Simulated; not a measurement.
**CH3F3Si: single points with varied inputs**

How do the results and run time of CH3F3Si respond when the settings are drawn wide?

Program: an electronic-structure code, Gaussian basis. Level of theory: the settings change from run to run. These are calculated values, not measurements.

## 1. The molecule

The structure was relaxed beforehand with PBE0-D4 in a triple-zeta def2 set.

SMILES `FC(F)(F)[SiH3]`, 8 atoms, charge 0, spin multiplicity 1.

Atoms are counted from 1 here; the program's logs count them from 0.

Bond lengths: F1–C2 1.345 Å, C2–F3 1.345 Å, C2–F4 1.345 Å, C2–Si5 1.934 Å, Si5–H6 1.480 Å, Si5–H7 1.480 Å, Si5–H8 1.480 Å. Angles: F1–C2–F3 106.9°, F1–C2–F4 106.9°, F1–C2–Si5 112.0°, F3–C2–F4 106.9°, F3–C2–Si5 111.9°, F4–C2–Si5 111.9°, C2–Si5–H6 107.3°, C2–Si5–H7 107.3°, C2–Si5–H8 107.3°, H6–Si5–H7 111.5°, H6–Si5–H8 111.5°, H7–Si5–H8 111.5°.

## 2. CAM-B3LYP/def2-TZVP

in.yaml reads:

```yaml
crystal:
  periodic: [false, false, false]
  atoms:
    - {symbol: F, position_ang: [0.413171, -1.058939, 1.536712]}
    - {symbol: C, position_ang: [0.628450, -0.665663, 0.268536]}
    - {symbol: F, position_ang: [0.562567, -1.768632, -0.498709]}
    - {symbol: F, position_ang: [1.897157, -0.222708, 0.207232]}
    - {symbol: Si, position_ang: [-0.636071, 0.683899, -0.295756]}
    - {symbol: H, position_ang: [-0.479045, 1.842543, 0.611797]}
    - {symbol: H, position_ang: [-0.305187, 1.040307, -1.693698]}
    - {symbol: H, position_ang: [-1.988743, 0.092094, -0.191816]}
basis:
  gaussian: {orbitals: def2-TZVP}
hamiltonian: {xc: {name: CAM-B3LYP}}
output: {forces: true}
```

Run with:

```
$ dft run in.yaml --threads 4 --pin off --events-out ev --progress --plain --max-ram 10444MiB
```

The log of the run:

```text
Functional definition: CAM-B3LYP
  name "CAM-B3LYP"
  cite "Yanai, Tew & Handy, Chem. Phys. Lett. 393, 51 (2004) doi:10.1016/j.cplett.2004.06.011"
  cite "Iikura, Tsuneda, Yanai & Hirao, J. Chem. Phys. 115, 3540 (2001) doi:10.1063/1.1383587"
  cite "Becke, Phys. Rev. A 38, 3098 (1988) doi:10.1103/PhysRevA.38.3098"
  cite "Lee, Yang & Parr, Phys. Rev. B 37, 785 (1988) doi:10.1103/PhysRevB.37.785"
  cite "Vosko, Wilk & Nusair, Can. J. Phys. 58, 1200 (1980) doi:10.1139/p80-159"
  parameter alpha = 0.19
  parameter beta = 0.46
  parameter omega = 0.33/bohr
  parameter ac = 0.81
  # Exact exchange under (alpha + beta erf(omega r))/r, Becke's under what is left of 1/r.
  exchange = (1 - alpha - beta)*b88_x + beta*b88_x_sr(omega) + alpha*exact_x + beta*exact_x_lr(omega)
  correlation = (1 - ac)*vwn5_c + ac*lyp_c
1041 factors; their error is unknown
246 factors; integrals over basis functions are off by at most 1.8e-5 eV
mean field evaluation 1: about -17113.8509 eV, gradient 4.1e1 eV
mean field evaluation 2: about -17112.8925 eV, gradient 5.2e1 eV
mean field evaluation 4: about -17116.1234 eV, gradient 8.2e-1 eV
mean field evaluation 8: about -17116.1674 eV, gradient 3.2e-1 eV
mean field evaluation 16: about -17116.1675 eV, gradient 1.1e-5 eV
mean field -17116.16745448 eV, -629.0075521970 hartree, gradient 1.1e-5 eV, S^2 0.000000; 0 other end points of the search recorded, 0 dependent functions left out
the calculation of the forces begins
reference -17116.16756529 eV, -629.0075562695 hartree; 25, 25 occupied and 154, 154 virtual orbitals, 1041 factors
Total energy: -17116.16756529 eV, -629.0075562695 hartree
Atom 0 at     0.413171    -1.058939     1.536712 Å, force     0.000130    -0.046556     0.101412 eV/Å
Atom 1 at     0.628450    -0.665663     0.268536 Å, force    -0.190161     0.204349    -0.087196 eV/Å
Atom 2 at     0.562567    -1.768632    -0.498709 Å, force     0.012451    -0.098782    -0.048525 eV/Å
Atom 3 at     1.897157    -0.222708     0.207232 Å, force     0.109813     0.013814     0.003438 eV/Å
Atom 4 at    -0.636071     0.683899    -0.295756 Å, force    -0.030764     0.032600    -0.013437 eV/Å
Atom 5 at    -0.479045     1.842543     0.611797 Å, force    -0.008160    -0.113998    -0.081228 eV/Å
Atom 6 at    -0.305187     1.040307    -1.693698 Å, force    -0.024808    -0.039470     0.132134 eV/Å
Atom 7 at    -1.988743     0.092094    -0.191816 Å, force     0.131498     0.048044    -0.006598 eV/Å
Dipole moment:    -0.309817     0.330462    -0.137939 e Å
```

Wall time 1.9 s (4 threads of Arm Neoverse V2, shared host); peak memory 0.43 GiB.

Largest force 0.292 eV/Å, dipole 2.27 D.

## 3. LC-wPBE/def2-TZVPP

Set apart from the defaults: multiplicity 3, restricted open-shell orbitals.

Changes to in.yaml since step 2:

```diff
@@ -12,4 +12,5 @@
 basis:
-  gaussian: {orbitals: def2-TZVP}
-hamiltonian: {xc: {name: CAM-B3LYP}}
+  gaussian: {orbitals: def2-TZVPP}
+magnetization: {spin_polarized: false, initial_magnetization: 2}
+hamiltonian: {xc: {name: LC-wPBE}}
 output: {forces: true}
```

The command is unchanged.

The log of the run:

```text
Functional definition: LC-wPBE
  name "LC-wPBE"
  cite "Vydrov & Scuseria, J. Chem. Phys. 125, 234109 (2006) doi:10.1063/1.2409292"
  cite "Heyd & Scuseria, J. Chem. Phys. 120, 7274 (2004) doi:10.1063/1.1668634"
  cite "Ernzerhof & Perdew, J. Chem. Phys. 109, 3313 (1998) doi:10.1063/1.476928"
  cite "Perdew, Burke & Ernzerhof, Phys. Rev. Lett. 77, 3865 (1996) doi:10.1103/PhysRevLett.77.3865"
  parent pbe
  parameter omega = 0.4/bohr
  exchange = pbe_x_sr(omega) + exact_x_lr(omega)
  correlation = pbe_c
1113 factors; their error is unknown
333 factors; integrals over basis functions are off by at most 2.5e-5 eV
mean field evaluation 1: about -17099.4294 eV, gradient 4.0e1 eV
mean field evaluation 2: about -17098.7787 eV, gradient 4.9e1 eV
mean field evaluation 4: about -17102.5861 eV, gradient 1.5e0 eV
mean field evaluation 8: about -17102.5978 eV, gradient 3.7e-2 eV
mean field evaluation 16: about -17102.5705 eV, gradient 2.9e-4 eV
mean field evaluation 32: about -16925.6648 eV, gradient 2.9e2 eV
mean field -17102.57052339 eV, -628.5078741959 hartree, gradient 2.5e-6 eV, S^2 2.000000; 6 other end points of the search recorded, 0 dependent functions left out
the calculation of the forces begins
reference -17102.57052340 eV, -628.5078741963 hartree; 26, 24 occupied and 182, 184 virtual orbitals, 1113 factors
Total energy: -17102.57052340 eV, -628.5078741963 hartree
Atom 0 at     0.413171    -1.058939     1.536712 Å, force    -0.714232     1.228501    -1.340389 eV/Å
Atom 1 at     0.628450    -0.665663     0.268536 Å, force     7.112680    -7.586207     3.165868 eV/Å
Atom 2 at     0.562567    -1.768632    -0.498709 Å, force    -0.824447     1.759627     0.185981 eV/Å
Atom 3 at     1.897157    -0.222708     0.207232 Å, force    -1.825630     0.599915    -0.342961 eV/Å
Atom 4 at    -0.636071     0.683899    -0.295756 Å, force    -5.800984     6.188982    -2.584430 eV/Å
Atom 5 at    -0.479045     1.842543     0.611797 Å, force     0.758632    -0.586063     0.480234 eV/Å
Atom 6 at    -0.305187     1.040307    -1.693698 Å, force     0.790293    -0.723568     0.090790 eV/Å
Atom 7 at    -1.988743     0.092094    -0.191816 Å, force     0.503688    -0.881187     0.344907 eV/Å
Dipole moment:     0.450645    -0.480851     0.200889 e Å
```

Wall time 13 s (4 threads of Arm Neoverse V2, shared host); peak memory 0.71 GiB.

Largest force 10.870 eV/Å, dipole 3.31 D.

## 4. r2SCAN50/ANO-RCC-VTZP

This run has atoms shaken by 0.15 Å, a grid of angular degree 11.

in.yaml reads:

```yaml
crystal:
  periodic: [false, false, false]
  atoms:
    - {symbol: F, position_ang: [0.270567, -1.091419, 1.447582]}
    - {symbol: C, position_ang: [0.648862, -0.776285, 0.298368]}
    - {symbol: F, position_ang: [0.791704, -1.474411, -0.473102]}
    - {symbol: F, position_ang: [1.908926, -0.357474, 0.483933]}
    - {symbol: Si, position_ang: [-0.687419, 0.469028, -0.324456]}
    - {symbol: H, position_ang: [-0.504810, 1.628902, 0.570509]}
    - {symbol: H, position_ang: [-0.037916, 0.967846, -1.642517]}
    - {symbol: H, position_ang: [-2.232589, 0.106212, -0.330421]}
basis:
  gaussian: {orbitals: ANO-RCC-VTZP, final_grid: {core_spheres: 5, valence_spheres: 4, degree: 11}}
hamiltonian: {xc: {name: r2SCAN50}}
output: {forces: true}
```

Launched as before.

The log of the run:

```text
Functional definition: r2SCAN50
  name "r2SCAN50"
  cite "Bursch, Neugebauer, Ehlert & Grimme, J. Chem. Phys. 156, 134105 (2022) doi:10.1063/5.0086040"
  cite "Furness, Kaplan, Ning, Perdew & Sun, J. Phys. Chem. Lett. 11, 8208 (2020) doi:10.1021/acs.jpclett.0c02405"
  cite "Furness, Kaplan, Ning, Perdew & Sun, J. Phys. Chem. Lett. 11, 9248 (2020) doi:10.1021/acs.jpclett.0c03077"
  parent r2scan
  parameter a = 0.5
  parameter k0 = 0.174
  parameter k1 = 0.065
  parameter a1 = 4.9479
  exchange = (1 - a)*r2scan_x(k0 = k0, k1 = k1, a1 = a1) + a*exact_x
  correlation = r2scan_c
1589 factors; their error is unknown
mean field evaluation 1: about -17129.2616 eV, gradient 3.5e1 eV
mean field evaluation 2: about -17129.8369 eV, gradient 3.0e1 eV
mean field evaluation 4: about -17130.9500 eV, gradient 1.3e0 eV
mean field evaluation 8: about -17131.2364 eV, gradient 3.7e-1 eV
mean field evaluation 16: about -17131.2365 eV, gradient 6.0e-5 eV
mean field -17131.23650100 eV, -629.5613294424 hartree, gradient 1.9e-5 eV, S^2 0.000000; 0 other end points of the search recorded, 0 dependent functions left out
the calculation of the forces begins
reference -17131.23651072 eV, -629.5613297997 hartree; 25, 25 occupied and 171, 171 virtual orbitals, 1589 factors
Total energy: -17131.23651072 eV, -629.5613297997 hartree
Relativity: scalar
Atom 0 at     0.270567    -1.091419     1.447582 Å, force    -1.543165    -3.316832     4.927809 eV/Å
Atom 1 at     0.648862    -0.776285     0.298368 Å, force    -2.871955    21.279488    14.235022 eV/Å
Atom 2 at     0.791704    -1.474411    -0.473102 Å, force     2.104072   -22.960902   -20.721703 eV/Å
Atom 3 at     1.908926    -0.357474     0.483933 Å, force     2.029193     2.931247     1.556966 eV/Å
Atom 4 at    -0.687419     0.469028    -0.324456 Å, force    -0.196706     2.670026    -0.549846 eV/Å
Atom 5 at    -0.504810     1.628902     0.570509 Å, force    -0.368360     0.056140     0.049104 eV/Å
Atom 6 at    -0.037916     0.967846    -1.642517 Å, force    -1.014740    -0.604109     0.653189 eV/Å
Atom 7 at    -2.232589     0.106212    -0.330421 Å, force     1.861661    -0.055058    -0.150541 eV/Å
Dipole moment:    -0.347413    -0.145386    -0.222085 e Å
```

Wall time 5.5 s (4 threads of Arm Neoverse V2, shared host); peak memory 0.67 GiB.

Largest force 31.000 eV/Å, dipole 2.10 D.

## 5. B3LYP/ANO-RCC-VTZP

This run has atoms shaken by 0.08 Å, D3(BJ) dispersion.

in.yaml reads:

```yaml
crystal:
  periodic: [false, false, false]
  atoms:
    - {symbol: F, position_ang: [0.445036, -0.902575, 1.419686]}
    - {symbol: C, position_ang: [0.607518, -0.713205, 0.169546]}
    - {symbol: F, position_ang: [0.471957, -1.725190, -0.598485]}
    - {symbol: F, position_ang: [1.785024, -0.248324, 0.122856]}
    - {symbol: Si, position_ang: [-0.598191, 0.845215, -0.402041]}
    - {symbol: H, position_ang: [-0.526475, 1.690717, 0.588296]}
    - {symbol: H, position_ang: [-0.418139, 1.122262, -1.747294]}
    - {symbol: H, position_ang: [-1.955335, 0.194683, -0.218079]}
basis:
  gaussian: {orbitals: ANO-RCC-VTZP}
hamiltonian: {xc: {name: B3LYP}, dispersion: d3bj}
```

Same command.

The log of the run:

```text
Functional definition: B3LYP
  name "B3LYP"
  cite "Stephens, Devlin, Chabalowski & Frisch, J. Phys. Chem. 98, 11623 (1994) doi:10.1021/j100096a001"
  cite "Becke, Phys. Rev. A 38, 3098 (1988) doi:10.1103/PhysRevA.38.3098"
  cite "Lee, Yang & Parr, Phys. Rev. B 37, 785 (1988) doi:10.1103/PhysRevB.37.785"
  cite "Vosko, Wilk & Nusair, Can. J. Phys. 58, 1200 (1980) doi:10.1139/p80-159"
  parameter a0 = 0.2
  parameter ax = 0.72
  parameter ac = 0.81
  exchange = (1 - a0 - ax)*slater_x + ax*b88_x + a0*exact_x
  correlation = (1 - ac)*vwn_rpa_c + ac*lyp_c
1391 factors; their error is unknown
mean field evaluation 1: about -17139.7791 eV, gradient 4.0e1 eV
mean field evaluation 2: about -17138.9114 eV, gradient 5.0e1 eV
mean field evaluation 4: about -17141.9700 eV, gradient 1.1e0 eV
mean field evaluation 8: about -17141.9737 eV, gradient 3.5e-2 eV
mean field evaluation 16: about -17142.0603 eV, gradient 2.6e-5 eV
mean field -17142.06026147 eV, -629.9590953031 hartree, gradient 2.6e-5 eV, S^2 0.000000; 0 other end points of the search recorded, 0 dependent functions left out
reference -17142.06055823 eV, -629.9591062091 hartree; 25, 25 occupied and 171, 171 virtual orbitals, 1391 factors
Total energy: -17142.28919051 eV, -629.9675082905 hartree
Relativity: scalar
```

It took 3.3 s on 4 threads of Arm Neoverse V2, shared host; peak memory 0.43 GiB.

[end of part 1 of 2]
